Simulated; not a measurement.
# K in [Ar] 4s1: an all-electron calculation

Aim: the levels, the sizes of the orbitals and the parts of the energy of neutral potassium.

The numbers are computed with a radial shooting solver on a logarithmic mesh, Libxc functionals (Dirac Kohn-Sham, BP86, spin-unpolarised, spherical densities, finite nucleus), except any that are marked as measured or tabulated.

### 1 Starting point

| Property | Result |
| --- | --- |
| element | potassium (Z = 19) |
| charge | 0 |
| electrons | 19 |
| configuration | [Ar] 4s1 |
| nuclear rms radius | 3.4349 fm |

Outer shells as boxes (Hund's rule):

K
```
[Ar] core
4s [↑ ]
```

### 2 The calculation

Input:

```text
Z 19
configuration [Ar] 4s1
relativity Dirac
functional b88,p86
spin unpolarised
j_filling energy
nucleus finite rms 3.4349 fm
c 137.035999084
```

On the command line:

```sh
> python run_ks.py task.json out
```

The same process makes all the runs of this session.

**Question.** What will this run give?

The runs gave:

| quantity | value |
| --- | --- |
| total energy | -602.36230 hartree |
| exchange-correlation share of it | 5.59 % |
| −T/E | 1.0069 |
| highest occupied level | 4s1/2, -2.441 eV |
| most extended occupied level | 4s1/2, <r> = 4.96 bohr |
| radius at density 0.001 e/bohr³ | 4.40 bohr |
| maxima of the radial density | 3 |
| ionisation energy, NIST | 4.341 (exp.) eV |

**Reading.** The radial density shows 3 maxima for 4 occupied principal shells; where shells overlap, one shows as a shoulder or not at all. Relativity lifts −T/E to 1.007. Minus the highest eigenvalue, 2.441 eV, is 56 % of the tabulated ionisation energy (4.341 eV); the potential of a semilocal functional falls off too fast, so its top eigenvalue is too shallow. Spin polarisation and multiplet splitting are left out.

**Sources of the measured values.**

From NIST: ionisation energy of K 4.34066 eV.

Time and hardware: the run behind this took 0.11 s of wall time on one thread (processor not recorded).
